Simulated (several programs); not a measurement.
## Many methods on one cell: BiPbO2F (P3m1)

A 5-atom cell of BiPbO2F (P3m1) from a materials database, relaxed with r2SCAN+rVV10 in the unnamed code, was computed with several methods. It is trigonal, P3m1 (No. 156); conventional cell a = 3.955 Å, c = 6.118 Å, 16.57 Å³ an atom. Bi has 4 O at 2.15–2.35 Å and 3 F at 2.65 Å; Pb has 4 O at 2.38–2.41 Å and 3 F at 2.94 Å; O has 3 Bi at 2.35 Å and 1 Pb at 2.38 Å; O has 1 Bi at 2.15 Å and 3 Pb at 2.41 Å; F has 3 Bi at 2.65 Å and 3 Pb at 2.94 Å. (Simulation; spin polarisation is off.)

```
Bi Pb O F
1.0
     3.42502   -1.97750    0.02975
     3.42502    1.97750    0.02975
    -0.05314    0.00000    6.11734
Bi Pb O F
1 1 2 1
Direct
  0.70501 0.70501 0.29058
  0.37168 0.37168 0.76781
  0.37168 0.37168 0.37798
  0.70501 0.70501 0.64161
  0.03835 0.03835 0.07132
```

Gaps and times are for a single point on this cell; volume and bulk modulus come from each method's own relaxation or energy curve at fixed shape, which is too stiff where a cell has free coordinates or axes. Times are rough, from shared hosts (Arm Neoverse V1; Arm Neoverse V2), and each method has its own mesh and cell size. A double dagger marks a value from a curve with shape and coordinates held. A star marks a curve whose lowest point is an end point. PM6 (MOPAC), PM7 (MOPAC), GFN1-xTB (tblite), GFN2-xTB (tblite) treat a cluster of cells at its zone centre, which samples few k points: where these miss a band edge, the gap comes out too large for that reason alone. Gaps from k meshes are read at a limited set of points (mesh, symmetry points, PBE's band edges), so each method's own least gap may be somewhat smaller. xTB and the PM methods were fitted mostly to molecules, and can miss a solid's gap by electronvolts. Minimal bases can be far off for gaps. Times of the plane-wave rungs are withheld (a dash), since they come from other jobs, hosts and meshes; the meshes of hybrids and Hartree-Fock don't converge their gaps to the digits shown. Curves at held shape can't give the bulk modulus of a layered or molecular crystal, so none is listed. GLLB-SC's gap includes the derivative discontinuity. d marks a direct gap, i an indirect one (no mark: not told apart), a dash a value that wasn't computed or didn't pass its checks.

```
                          method              kind  gap (eV)  own volume (Å³/atom)  bulk modulus (GPa)  atoms computed  processor time
                      PBE-D3(BJ)         semilocal         –                 17.11                   –               5               –
                    r2SCAN+rVV10         semilocal         –                 16.57                   –               5               –
                          PBE-D4         semilocal         –                 17.09                   –               5               –
               GFN1-xTB (tblite)     tight binding      3.69                15.77‡                   –         cluster               –
light PBE (260 eV, its own mesh)  light plane-wave    2.12 i                     –                   –               5           3.9 s
               GFN2-xTB (tblite)     tight binding      3.10                17.15‡                   –         cluster               –
                     PM6 (MOPAC)    semi-empirical      6.42                     –                   –         cluster               –
                     PM7 (MOPAC)    semi-empirical      5.77                     –                   –         cluster               –
                  PBE/SZV (CP2K)       small basis    1.59 i               18.45*‡                   –               5               –
                 PBE/DZVP (CP2K)       small basis    1.96 i                17.70‡                   –               5               –
                             PBE         semilocal    2.14 i                     –                   –               5               –
                  GLLB-SC (GPAW)   model potential      3.88                     –                   –               5               –
                             LDA         semilocal    2.04 i                     –                   –               5               –
                          r2SCAN         semilocal    2.55 i                     –                   –               5               –
                         LC-ωPBE            hybrid    7.81 i                     –                   –               5               –
                            PBE0            hybrid    3.82 i                     –                   –               5               –
                           HSE06            hybrid    3.13 i                     –                   –               5               –
                         PBE+SOC         semilocal    2.01 i                     –                   –               5               –
                        DDH-PBE0            hybrid    3.37 i                     –                   –               5               –
```

Against HSE06 (3.13 eV) the nearest gap at the points sampled is that of GFN2-xTB (tblite) (-0.03 eV) and the farthest that of LC-ωPBE (+4.68 eV). HSE06 is only a yardstick of convenience, and nearness to it can be luck.

Only the rows marked +SOC include spin-orbit coupling.
